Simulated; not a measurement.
**AlGaHCl (triplet): correlated methods under varied settings at a displaced geometry (v2)**

Aim: run AlGaHCl (triplet) at one geometry under a spread of methods and options, and see what each costs and gives.

The runs use an electronic-structure code, Gaussian basis; the settings change from run to run.

19 further runs of the same task are left out: 6 that didn't finish, 13 set aside as unsound or not needed. Runs told in other sessions of the task aren't counted.

## (1) The system

The geometry is a PBE0/def2-TZVP stationary point (not a proven minimum) with its atoms shifted at random (size 0.100 Å). No spin-orbit coupling is included. The filled d shell of Ga may be among the frozen orbitals whatever the setting's name suggests.

4 atoms, charge 0, spin multiplicity 3.

Atoms are counted from 1 here; the program's logs count them from 0.

Bond lengths: Cl1–Al2 2.112 Å, Al2–Ga3 2.546 Å, Al2–H4 1.505 Å. Angles: Cl1–Al2–Ga3 114.3°, Cl1–Al2–H4 121.4°, Ga3–Al2–H4 122.6°.

## (2) CCSD on ROHF/def2-SVP

in.yaml

```yaml
crystal:
  periodic: [false, false, false]
  atoms:
    - {symbol: Cl, position_ang: [0.079653, -0.442614, 2.383582]}
    - {symbol: Al, position_ang: [-0.085221, 0.917604, 0.776176]}
    - {symbol: Ga, position_ang: [-0.008601, -0.164720, -1.526579]}
    - {symbol: H, position_ang: [0.074508, 2.399348, 0.982297]}
basis:
  gaussian: {orbitals: def2-SVP, fitting: {mean_field: def2-universal-jkfit}}
magnetization: {spin_polarized: false, initial_magnetization: 2}
correlation: {method: ccsd, electrons: outside_noble_gas, diis_vectors: 1}
```

Run with:

```console
$ dft run in.yaml --threads 1 --pin off --events-out ev --progress --plain --max-ram 2393MiB
```

The program printed (excerpt; [...] marks lines left out):

```text
Functional definition: HF
  name "HF"
  cite "Fock, Z. Phys. 61, 126 (1930) doi:10.1007/BF01340294"
  parent pbe
[...]
540 factors; integrals over basis functions are off by at most 3.7e-1 eV
[...]
mean field -71424.65190433 eV, -2624.8075441162 hartree, gradient 1.7e-6 eV, S^2 2.000000; 7 other end points of the search recorded, 0 dependent functions left out
[...]
determinant -71424.65190433 eV, -2624.8075441162 hartree, with singles and doubles -71431.64522940 eV, -2625.0645440723 hartree
determinant -71424.24223937 eV, -2624.7924892066 hartree, with singles and doubles -71431.15380429 eV, -2625.0464845325 hartree
determinant -71422.43900917 eV, -2624.7262217191 hartree, with singles and doubles -71429.66013831 eV, -2624.9915933204 hartree
determinant -71421.76503952 eV, -2624.7014537911 hartree, with singles and doubles -71428.92925802 eV, -2624.9647339649 hartree
determinant -71424.65190433 eV, -2624.8075441162 hartree, with singles and doubles -71431.64577703 eV, -2625.0645641972 hartree
determinant -71424.24223937 eV, -2624.7924892066 hartree, with singles and doubles -71431.15434023 eV, -2625.0465042280 hartree
24 core orbitals not correlated: weight in the atoms' cores, before any rotation towards them, 1.000 or more for the frozen orbitals, at most 0.000 for the correlated occupied ones
reference -71424.65190433 eV, -2624.8075441162 hartree; 8, 6 occupied and 41, 43 virtual orbitals, 540 factors
second order -6.00015182 eV of doubles, -0.05293376 eV of singles
cycle   1  -6.99387630 eV  change   -3.6e-6 eV  update   5.3e-6
Total energy: -71431.64578063 eV, -2625.0645643297 hartree
```

Wall time 12 s (1 thread of Intel Xeon at 2.60GHz, shared host).

From the report: correlation -6.9939 eV; T1 0.025; largest double amplitude 0.07.

## (3) BCCD/cc-pVDZ

in.yaml: that of step 2 with these lines changed.

```diff
@@ -8,4 +8,6 @@
 basis:
-  gaussian: {orbitals: def2-SVP, fitting: {mean_field: def2-universal-jkfit}}
+  gaussian: {orbitals: cc-pVDZ}
 magnetization: {spin_polarized: false, initial_magnetization: 2}
-correlation: {method: ccsd, electrons: outside_noble_gas, diis_vectors: 1}
+hamiltonian: {xc: {name: PBE0}}
+correlation: {method: bccd, electrons: outside_noble_gas, diis_vectors: 4}
+scf: {lower_state_search: off}
```

The command is unchanged.

The program printed (excerpt; [...] marks lines left out):

```text
Functional definition: PBE0
  name "PBE0"
  cite "Adamo & Barone, J. Chem. Phys. 110, 6158 (1999) doi:10.1063/1.478522"
  cite "Perdew, Burke & Ernzerhof, Phys. Rev. Lett. 77, 3865 (1996) doi:10.1103/PhysRevLett.77.3865"
  parent pbe
[...]
742 factors; integrals over basis functions are off by at most 8.9e-4 eV
[...]
mean field -71499.16276333 eV, -2627.5457676792 hartree, gradient 6.5e-6 eV, S^2 2.000000; 0 other end points of the search recorded, 0 dependent functions left out
24 core orbitals not correlated: weight in the atoms' cores, before any rotation towards them, 0.999 or more for the frozen orbitals, at most 0.000 for the correlated occupied ones
reference -71436.18528347 eV, -2625.2313879819 hartree; 8, 6 occupied and 36, 38 virtual orbitals, 742 factors
second order -6.30658458 eV of doubles, -0.25018475 eV of singles
cycle   1  -7.12877539 eV  change   -5.8e-1 eV  update   7.3e-2
[...]
cycle  15  -7.36325407 eV  change    3.2e-6 eV  update   1.5e-5
Total energy: -71443.54853754 eV, -2625.5019825780 hartree
Checks for a lower state left out: stability, starts, cluster_reference, orbital_swaps, neighbouring_geometries, increment
```

Run time: 4.2 s. Hardware: 1 thread of Intel Xeon at 2.60GHz, shared host.

From the report: correlation -7.3633 eV; largest double amplitude 0.07.

## (4) MP2 on UHF/def2-SVP

in.yaml

```yaml
crystal:
  periodic: [false, false, false]
  atoms:
    - {symbol: Cl, position_ang: [0.079653, -0.442614, 2.383582]}
    - {symbol: Al, position_ang: [-0.085221, 0.917604, 0.776176]}
    - {symbol: Ga, position_ang: [-0.008601, -0.164720, -1.526579]}
    - {symbol: H, position_ang: [0.074508, 2.399348, 0.982297]}
basis:
  gaussian: {orbitals: def2-SVP}
magnetization: {spin_polarized: true, initial_magnetization: 2}
correlation: {method: mp2, electrons: outside_noble_gas}
output: {forces: true}
```

The command is unchanged.

The program printed (excerpt; [...] marks lines left out):

```text
Functional definition: HF
  name "HF"
  cite "Fock, Z. Phys. 61, 126 (1930) doi:10.1007/BF01340294"
  parent pbe
[...]
687 factors; integrals over basis functions are off by at most 1.1e-3 eV
[...]
mean field -71424.76745882 eV, -2624.8117906652 hartree, gradient 2.0e-6 eV, S^2 2.017865; 4 other end points of the search recorded, 0 dependent functions left out
24 core orbitals not correlated: weight in the atoms' cores, before any rotation towards them, 1.000 or more for the frozen orbitals, at most 0.000 for the correlated occupied ones
reference -71424.76745882 eV, -2624.8117906652 hartree; 8, 6 occupied and 41, 43 virtual orbitals, 687 factors
second order -5.94636435 eV of doubles, -0.00000000 eV of singles
[...]
Total energy: -71430.71382317 eV, -2625.0303155247 hartree
Atom 0 at     0.079653    -0.442614     2.383582 Å, force    -0.101002     0.040667    -0.010647 eV/Å
Atom 1 at    -0.085221     0.917604     0.776176 Å, force     0.214981    -1.214078    -0.232876 eV/Å
Atom 2 at    -0.008601    -0.164720    -1.526579 Å, force    -0.085809     0.067580     0.092680 eV/Å
Atom 3 at     0.074508     2.399348     0.982297 Å, force    -0.028171     1.105830     0.150843 eV/Å
Dipole moment:    -0.066883     0.102154    -0.330908 e Å
```

Wall time 5.5 s (1 thread of Intel Xeon at 2.60GHz, shared host).

From the report: ⟨S²⟩ of the determinant 2.018 (pure triplet: 2.00).

## (5) CCSD on UHF/cc-pVDZ

in.yaml: that of step 4 with these lines changed.

```diff
@@ -8,5 +8,6 @@
 basis:
-  gaussian: {orbitals: def2-SVP}
+  gaussian: {orbitals: cc-pVDZ}
 magnetization: {spin_polarized: true, initial_magnetization: 2}
-correlation: {method: mp2, electrons: outside_noble_gas}
-output: {forces: true}
+correlation: {method: ccsd, electrons: valence}
+accuracy: high
+scf: {lower_state_search: light}
```

The command is unchanged.

The program printed (excerpt; [...] marks lines left out):

```text
Functional definition: HF
  name "HF"
  cite "Fock, Z. Phys. 61, 126 (1930) doi:10.1007/BF01340294"
  parent pbe
[...]
1433 factors; integrals over basis functions are off by at most 4.7e-9 eV
[...]
mean field -71436.82233456 eV, -2625.2547991777 hartree, gradient 2.3e-8 eV, S^2 2.019703; 8 other end points of the search recorded, 0 dependent functions left out
determinant -71436.82233456 eV, -2625.2547991777 hartree, with singles and doubles -71444.28431537 eV, -2625.5290219146 hartree
determinant -71436.37669500 eV, -2625.2384222262 hartree, with singles and doubles -71443.76712940 eV, -2625.5100156808 hartree
determinant -71434.70194082 eV, -2625.1768761451 hartree, with singles and doubles -71442.21087245 eV, -2625.4528242928 hartree
determinant -71433.98702308 eV, -2625.1506034028 hartree, with singles and doubles -71441.59366295 eV, -2625.4301422619 hartree
determinant -71436.82233456 eV, -2625.2547991777 hartree, with singles and doubles -71444.28508182 eV, -2625.5290500811 hartree
determinant -71436.37669500 eV, -2625.2384222262 hartree, with singles and doubles -71443.76776420 eV, -2625.5100390094 hartree
19 core orbitals not correlated: weight in the atoms' cores, before any rotation towards them, 1.000 or more for the frozen orbitals, at most 0.000 for the correlated occupied ones
reference -71436.82233456 eV, -2625.2547991777 hartree; 13, 11 occupied and 36, 38 virtual orbitals, 1433 factors
second order -6.48911738 eV of doubles, -0.00000000 eV of singles
cycle   1  -7.46274650 eV  change    7.6e-7 eV  update   1.6e-6
[...]
cycle  18  -7.46274711 eV  change  -1.6e-10 eV  update   2.5e-9
Total energy: -71444.28508167 eV, -2625.5290500756 hartree
```

Wall time 34 s (1 thread of Intel Xeon at 2.60GHz, shared host); peak memory 0.35 GiB.

From the report: ⟨S²⟩ of the determinant 2.020 (pure triplet: 2.00); correlation -7.4627 eV; T1 0.015; largest double amplitude 0.06.

## (6) BCCD(T)/cc-pVDZ

in.yaml: that of step 5 with these lines changed.

```diff
@@ -10,4 +10,4 @@
 magnetization: {spin_polarized: true, initial_magnetization: 2}
-correlation: {method: ccsd, electrons: valence}
-accuracy: high
-scf: {lower_state_search: light}
+hamiltonian: {xc: {name: PBE0}}
+correlation: {method: bccd_t, electrons: outside_noble_gas, diis_vectors: 1}
+output: {forces: true}
```

Same command.

The program printed (excerpt; [...] marks lines left out):

```text
Functional definition: PBE0
  name "PBE0"
  cite "Adamo & Barone, J. Chem. Phys. 110, 6158 (1999) doi:10.1063/1.478522"
  cite "Perdew, Burke & Ernzerhof, Phys. Rev. Lett. 77, 3865 (1996) doi:10.1103/PhysRevLett.77.3865"
  parent pbe
[...]
742 factors; integrals over basis functions are off by at most 8.9e-4 eV
[...]
mean field -71499.19828815 eV, -2627.5470731921 hartree, gradient 4.2e-6 eV, S^2 2.005214; 3 other end points of the search recorded, 0 dependent functions left out
24 core orbitals not correlated: weight in the atoms' cores, before any rotation towards them, 0.999 or more for the frozen orbitals, at most 0.000 for the correlated occupied ones
reference -71436.28572251 eV, -2625.2350790487 hartree; 8, 6 occupied and 36, 38 virtual orbitals, 742 factors
second order -6.26343206 eV of doubles, -0.19844992 eV of singles
cycle   1  -7.02825178 eV  change   -5.7e-1 eV  update   7.4e-2
[...]
cycle   9  -7.27106392 eV  change    1.1e-8 eV  update   2.6e-7
perturbative correction -0.17842090 eV, -0.0065568472 hartree
[...]
Total energy: -71443.73520733 eV, -2625.5088425663 hartree
Atom 0 at     0.079653    -0.442614     2.383582 Å, force    -0.040709    -0.391037     0.492756 eV/Å
Atom 1 at    -0.085221     0.917604     0.776176 Å, force     0.111784    -0.804935    -0.510932 eV/Å
Atom 2 at    -0.008601    -0.164720    -1.526579 Å, force    -0.070440    -0.049480    -0.150318 eV/Å
Atom 3 at     0.074508     2.399348     0.982297 Å, force    -0.000635     1.245452     0.168493 eV/Å
Dipole moment:    -0.055176     0.093890    -0.380623 e Å
```

It took 25 s on 1 thread of Intel Xeon at 2.60GHz, shared host; peak memory 0.38 GiB.

From the report: ⟨S²⟩ of the determinant 2.005 (pure triplet: 2.00); correlation -7.4495 eV; largest double amplitude 0.07.

## (7) CISD/aug-cc-pVDZ

in.yaml

```yaml
crystal:
  periodic: [false, false, false]
  atoms:
    - {symbol: Cl, position_ang: [0.079653, -0.442614, 2.383582]}
    - {symbol: Al, position_ang: [-0.085221, 0.917604, 0.776176]}
    - {symbol: Ga, position_ang: [-0.008601, -0.164720, -1.526579]}
    - {symbol: H, position_ang: [0.074508, 2.399348, 0.982297]}
basis:
  gaussian: {orbitals: aug-cc-pVDZ}
magnetization: {spin_polarized: false, initial_magnetization: 2}
correlation: {active_space: {ras: {orbitals: [6, 2, 67], electrons: 14, max_holes: 2, max_particles: 2}, fixed_orbitals: true}}
accuracy: high
```

Launched as before.

The program printed:

```text
Functional definition: HF
  name "HF"
  cite "Fock, Z. Phys. 61, 126 (1930) doi:10.1007/BF01340294"
  parent pbe
  exchange = exact_x
  correlation = 0
1903 factors; integrals over basis functions are off by at most 3.9e-9 eV
mean field evaluation 1: about -71435.3124 eV, gradient 1.2e1 eV
mean field evaluation 2: about -71435.3178 eV, gradient 1.2e1 eV
mean field evaluation 4: about -71436.7600 eV, gradient 1.5e0 eV
mean field evaluation 8: about -71436.8267 eV, gradient 2.4e-1 eV
mean field evaluation 16: about -71436.8348 eV, gradient 2.0e-8 eV
mean field evaluation 32: about -71436.4029 eV, gradient 5.8e-2 eV
mean field -71436.83478298 eV, -2625.2552566489 hartree, gradient 2.0e-8 eV, S^2 2.000000; 6 other end points of the search recorded, 0 dependent functions left out
reference -71436.83478298 eV, -2625.2552566489 hartree; 32, 30 occupied and 67, 69 virtual orbitals, 1903 factors
state -71443.55328946 eV, -2625.5021572081 hartree
Total energy: -71443.55328946 eV, -2625.5021572081 hartree
```

It took 46 s on 1 thread of Intel Xeon at 2.60GHz, shared host; peak memory 0.61 GiB.

From the report: 1,388,907 determinants.

## (8) All runs side by side

Where basis and cores are those of an earlier UCCSDT(Q)/cc-pVDZ run (-71444.0127 eV), and the records show the same count of frozen orbitals and kind of state, the miss against it is given; a blank cell means that this couldn't be shown.

```csv
level,correlated,functions,energy (eV),from UCCSDT(Q) (meV),time
CCSD on ROHF/def2-SVP,outside noble gas,73,-71431.6458,,12 s
BCCD/cc-pVDZ (on PBE0 orbitals),outside noble gas,68,-71443.5485,464.1,4.2 s
MP2 on UHF/def2-SVP,outside noble gas,73,-71430.7138,,5.5 s
CCSD on UHF/cc-pVDZ,valence,68,-71444.2851,,34 s
BCCD(T)/cc-pVDZ (on PBE0 orbitals),outside noble gas,68,-71443.7352,277.4,25 s
CISD/aug-cc-pVDZ,outside noble gas,99,-71443.5533,,46 s
```

## (9) Results

| quantity | value |
| --- | --- |
| runs | 6 |
| quickest | BCCD/cc-pVDZ (on PBE0 orbitals), 4.2 s |
| slowest | CISD/aug-cc-pVDZ, 46 s |

**Reading.** Total energies in different bases, with other cores or another treatment of relativity can't be set against each other. «valence» and «outside noble gas» are the program's key words; the logs give how many orbitals each freezes, and for Ga to Kr the 3d shell needn't follow the word's plain sense. CISD/aug-cc-pVDZ took 11 times as long as BCCD/cc-pVDZ (on PBE0 orbitals); the jobs differ in more than the method. Among the correlated runs with a miss given, it spans +277 to +464 meV. Cores frozen from Kohn-Sham orbitals shift the total energy.
